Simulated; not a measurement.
# TiZn3: stress in a strained cell

Aim: deform TiZn3 (zz strain of -2 %) and compute stress, forces and field gradients with LAPW, PAW and all-electron datasets made for the crystal.

Program: an electronic-structure code. Level of theory: DFT LDA, scalar-relativistic. These are calculated values, not measurements.

### Step 1. The starting structure

The structure is cubic, space group Pm-3m (No. 221). Conventional cell: a = 3.932 Å, b = 3.932 Å, c = 3.932 Å, α = 90.00°, β = 90.00°, γ = 90.00°. Ti (site symmetry m-3m) has 12 Zn at 2.78 Å in its first shell of neighbours. Around Zn (site symmetry 4/mmm) lie 4 Ti at 2.78 Å and 8 Zn at 2.78 Å.

As a file:

```
CELL_PARAMETERS angstrom
3.93220 0.00000 0.00000
0.00000 3.93220 0.00000
0.00000 0.00000 3.93220
ATOMIC_POSITIONS crystal
Ti 0.00000 0.00000 0.00000
Zn 0.00000 0.50000 0.50000
Zn 0.50000 0.00000 0.50000
Zn 0.50000 0.50000 0.00000
```

Atoms are numbered in the order of the input: Ti1, Zn2, Zn3, Zn4.

### Step 2. After the deformation

Space group Pm-3m before, P4/mmm after.

### Step 3. Full-potential LAPW

input.yaml

```yaml
crystal:
  lattice:
    - [3.9322, 0.0, 0.0]
    - [0.0, 3.9322, 0.0]
    - [0.0, 0.0, 3.853556]
  atoms:
    - { symbol: Ti, position: [0.0, 0.0, 0.0] }
    - { symbol: Zn, position: [0.0, 0.5, 0.5] }
    - { symbol: Zn, position: [0.5, 0.0, 0.5] }
    - { symbol: Zn, position: [0.5, 0.5, 0.0] }
kpoints:
  mp_grid: { grid: [9, 9, 9] }
  band_path:
    path:
      - [0.0, 0.0, 0.0]
      - [0.0, 0.5, 0.0]
      - [0.5, 0.5, 0.0]
      - [0.0, 0.0, 0.0]
      - [0.0, 0.0, 0.5]
      - [0.0, 0.5, 0.5]
      - [0.5, 0.5, 0.5]
      - [0.0, 0.0, 0.5]
      - [0.0, 0.5, 0.0]
    npoints: 5
scf:
  occupations: { method: fermi_dirac, width: 0.05 }
hamiltonian:
  xc: lda
  pseudopotentials: { kind: all_electron, lapw: { basis_error: 0.001 } }
output:
  forces: true
  stress: true
  eigenvalues: true
```

The run is started by

```bash
$ dft run input.yaml --threads 1 --pin off --max-ram 4096MiB --backend cpu --events-out ev --progress --plain --runs-dir out
```

What it wrote, shortened:

```text
LAPW: plane waves up to 8.027 Å⁻¹, error target 1.0e-3 eV per atom; small_component_spin mean_spin; Ti in spheres of 1.376 Å, 12 of its electrons in bands, Dirac shells []; Zn in spheres of 1.376 Å, 20 of its electrons in bands, Dirac shells []
[...]
Pseudopotentials: kind: all_electron
Pseudopotential: Ti, LAPW, valence charge 12, Koelling and Harmon's equation, gaussian nucleus
Pseudopotential: Zn, LAPW, valence charge 20, Koelling and Harmon's equation, gaussian nucleus
Functional definition: SPW92
[...]
Crystal: 4 atoms, lattice volume = 59.584 Å³
Basis set: ecut = 245.47670167147538 eV, 497 PW (Γ), exchange–correlation at level 2
Bands: 44, of which v1, the nominal top of the filled ones, is band 36 counted from 1 (35 counted from 0)
Symmetry: 16 space group operations
Space group: P4/mmm (ITA 123), of the structure as read, at distance tolerance 3.9e-5 Å
k-points: 75 of 729
[...]
SCF iter   1: F=—  HF=-169587.116069 eV  |F-HF|=—  |Δ(HF+E_count)|=         —  Δρ=3.07e-2  dr2=1.49e0  ethr=2.07e-3  ⟨swp⟩=2.0  Hψ=21223  notcnv=0
[...]
the basis was enlarged: its passes take 95.5 KiB over the memory plan, 1 of 1 planned eigensolver slots
[...]
SCF iter  11: F=-169585.959670 eV  HF=-169585.959670 eV  |F-HF|=8.88e-8  |Δ(HF+E_count)|=   8.84e-8  Δρ=8.35e-6  dr2=7.84e-8  ethr=1.32e-9  ⟨swp⟩=2.0  Hψ=9631  notcnv=0
[...]
NSCF: frozen V_eff on 41 k-points
SCF converged after 11 iterations
Free energy (F): -169585.959670 eV
[...]
E sigma→0 (E₀):  -169585.946130 eV
Entropy (-TS):   -0.027079 eV (-6.770 meV/atom)
Fermi energy:    13.896531 eV
[...]
--- Forces (eV/Å), atoms counted from 1 ---
  atom   1  Ti     0.00000000     0.00000000     0.00000000
  atom   2  Zn     0.00000000     0.00000000     0.00000000
  atom   3  Zn     0.00000000    -0.00000000     0.00000000
  atom   4  Zn     0.00000000     0.00000000     0.00000000
[...]
--- Stress (GPa, compression-positive) ---
       -8.358412       0.000000       0.000000
        0.000000      -8.358412       0.000000
        0.000000       0.000000      -7.994759
  P = ⅓ Tr σ = -8.2372 GPa (-82.372 kbar)
--- Band table (eV; the first three rows and the last of 75) ---
[...]
```

It took 43 s on 1 thread of Intel Xeon 6975P-C (Granite Rapids), shared host; peak memory 0.66 GiB.

Result: pressure -8.24 GPa; no gap.

### Step 4. PAW with frozen cores

input.yaml

```yaml
crystal:
  lattice:
    - [3.9322, 0.0, 0.0]
    - [0.0, 3.9322, 0.0]
    - [0.0, 0.0, 3.853556]
  atoms:
    - { symbol: Ti, position: [0.0, 0.0, 0.0] }
    - { symbol: Zn, position: [0.0, 0.5, 0.5] }
    - { symbol: Zn, position: [0.5, 0.0, 0.5] }
    - { symbol: Zn, position: [0.5, 0.5, 0.0] }
kpoints:
  mp_grid: { grid: [9, 9, 9] }
scf:
  occupations: { method: fermi_dirac, width: 0.05 }
hamiltonian:
  xc: lda
  pseudopotentials: { kind: paw }
output:
  forces: true
  stress: true
  eigenvalues: true
  efg: { contact_densities: true }
```

The run is started by

```bash
$ dft run input.yaml --threads 1 --pin off --max-ram 4096MiB --backend cpu --events-out ev --progress --plain --runs-dir out
```

What it wrote, shortened:

```text
[...]
Pseudopotentials: kind: paw
Pseudopotential: Ti, paw, valence charge 12, recommended cutoff 420 eV (normal)
Pseudopotential: Zn, paw, valence charge 12, recommended cutoff 420 eV (normal)
[... 1 set-up line as earlier in the session ...]
[...]
Crystal: 4 atoms, lattice volume = 59.584 Å³
Basis set: ecut = 420 eV, 1189 PW (Γ)
Bands: 29, of which v1, the nominal top of the filled ones, is band 24 counted from 1 (23 counted from 0)
[... 2 set-up lines as earlier in the session ...]
k-points: 75 of 729
[...]
SCF iter   1: F=—  HF=-12189.903801 eV  |F-HF|=—  |Δ(HF+E_count)|=         —  Δρ=1.32e-2  dr2=1.56e-1  ethr=1.77e-3  ⟨swp⟩=5.9  Hψ=9712  notcnv=0
[...]
SCF iter   8: F=-12189.878493 eV  HF=-12189.878493 eV  |F-HF|=3.02e-8  |Δ(HF+E_count)|=   2.85e-7  Δρ=1.16e-5  dr2=5.32e-8  ethr=2.08e-10  ⟨swp⟩=3.2  Hψ=9463  notcnv=0
[...]
--- Stress (GPa, compression-positive) ---
       -8.350209       0.000000       0.000000
        0.000000      -8.350209       0.000000
        0.000000       0.000000      -7.985436
  P = ⅓ Tr σ = -8.2286 GPa (-82.286 kbar)
--- PAW observables at the nuclei: V_zz in 10²¹ V/m², potentials from the cell's mean, atoms counted from 1 ---
  atom   1  Ti V_zz =    -0.320437   η = 0.0000   by run symmetry: allowed
            electrostatic potential = -2531.199519 V   contact ρ = 56415.506441 e/Å³
  atom   2  Zn V_zz =    +3.925638   η = 0.2066   by run symmetry: allowed
            electrostatic potential = -3947.334166 V   contact ρ = 165760.642565 e/Å³
  atom   3  Zn V_zz =    +3.925638   η = 0.2066   by run symmetry: allowed
            electrostatic potential = -3947.334166 V   contact ρ = 165760.642565 e/Å³
  atom   4  Zn V_zz =    +4.487450   η = 0.0000   by run symmetry: allowed
            electrostatic potential = -3947.322471 V   contact ρ = 165760.311092 e/Å³
--- Band table (eV; the first three rows and the last of 75) ---
[... band rows left out ...]
[...]
```

It took 5.2 s on 1 thread of Intel Xeon 6975P-C (Granite Rapids), shared host; peak memory 0.47 GiB.

This run gives: pressure -8.23 GPa; no gap; Vzz Ti1 -0.32 (η = 0.00), Zn2 3.93 (η = 0.21), Zn4 4.49 (η = 0.00) (10²¹ V/m²).

### Step 5. All-electron PAW on datasets made for the crystal

input.yaml: that of step 4 with these lines changed.

```diff
@@ -16,3 +16,3 @@
   xc: lda
-  pseudopotentials: { kind: paw }
+  pseudopotentials: { kind: all_electron, datasets: crystal }
 output:
```

The run is started by

```bash
$ dft run input.yaml --threads 1 --pin off --max-ram 4096MiB --backend cpu --events-out ev --progress --plain --runs-dir out
```

What it wrote, shortened:

```text
[...]
band count auto-derived: 25 (N_el = 40.0; filled up to band 20; 24 by the electrons, moments and atoms)
[...]
[... 1 set-up line as earlier in the session ...]
Pseudopotential: Ti, paw, valence charge 12, recommended cutoff 260 eV (normal), Koelling and Harmon's equation, gaussian nucleus
Pseudopotential: Zn, paw, valence charge 12, recommended cutoff 260 eV (normal), Koelling and Harmon's equation, gaussian nucleus
[... 1 set-up line as earlier in the session ...]
[...]
Crystal: 4 atoms, lattice volume = 59.584 Å³
Basis set: ecut = 260 eV, 579 PW (Γ)
Bands: 25, of which v1, the nominal top of the filled ones, is band 20 counted from 1 (19 counted from 0)
[... 2 set-up lines as earlier in the session ...]
k-points: 75 of 729
[...]
        0.000000      -8.357101       0.000000
        0.000000       0.000000      -7.993072
  P = ⅓ Tr σ = -8.2358 GPa (-82.358 kbar)
  It holds what live shells' own plane waves past their cutoff add
--- PAW observables at the nuclei: V_zz in 10²¹ V/m², potentials from the cell's mean, atoms counted from 1 ---
  atom   1  Ti V_zz =    -0.324086   η = 0.0000   by run symmetry: allowed
            electrostatic potential = -2528.183177 V   contact ρ = 56462.043505 e/Å³
  atom   2  Zn V_zz =    +3.903176   η = 0.2115   by run symmetry: allowed
            electrostatic potential = -3944.018479 V   contact ρ = 165829.215331 e/Å³
  atom   3  Zn V_zz =    +3.903176   η = 0.2115   by run symmetry: allowed
            electrostatic potential = -3944.018479 V   contact ρ = 165829.215331 e/Å³
  atom   4  Zn V_zz =    +4.479461   η = 0.0000   by run symmetry: allowed
            electrostatic potential = -3944.002769 V   contact ρ = 165828.885692 e/Å³
--- Band table (eV; the first three rows and the last of 75) ---
[... band rows left out ...]
[...]
```

Run time: 16 s. Hardware: 1 thread of Intel Xeon 6975P-C (Granite Rapids), shared host; peak memory 0.73 GiB.

This run gives: pressure -8.24 GPa; no gap; Vzz Ti1 -0.32 (η = 0.00), Zn2 3.90 (η = 0.21), Zn4 4.48 (η = 0.00) (10²¹ V/m²).

### Step 6. Side by side

Stress (GPa, compression positive):

| method | xx | yy | zz | yz | xz | xy |
| --- | --- | --- | --- | --- | --- | --- |
| LAPW | -8.36 | -8.36 | -7.99 | 0.00 | 0.00 | 0.00 |
| PAW | -8.35 | -8.35 | -7.99 | 0.00 | 0.00 | 0.00 |
| crystal datasets | -8.36 | -8.36 | -7.99 | 0.00 | 0.00 | 0.00 |

| method | pressure (GPa) | Vzz Ti1 (10²¹ V/m²) | Vzz Zn2 (10²¹ V/m²) | Vzz Zn4 (10²¹ V/m²) | SCF cycles, by the record's count |
| --- | --- | --- | --- | --- | --- |
| LAPW | -8.24 | – | – | – | 11 |
| PAW | -8.23 | -0.32 | 3.93 | 4.49 | 8 |
| crystal datasets | -8.24 | -0.32 | 3.90 | 4.48 | 12 |

### Step 7. Results

| quantity | value |
| --- | --- |
| pressure | LAPW -8.24, PAW -8.23, crystal datasets -8.24 GPa |
| largest shear or deviatoric stress (LAPW) | 0.24 GPa |

The largest part of the stress beyond the pressure is 0.24 GPa in size, in the zz component; the atoms are carried along and not relaxed. No run of the undeformed cell stands beside it, so pressure and stress hold what the given cell had before the change, as far as its symmetry allows. PAW: stress within 0.01 GPa of LAPW. Crystal datasets: stress within 0.01 GPa of LAPW.
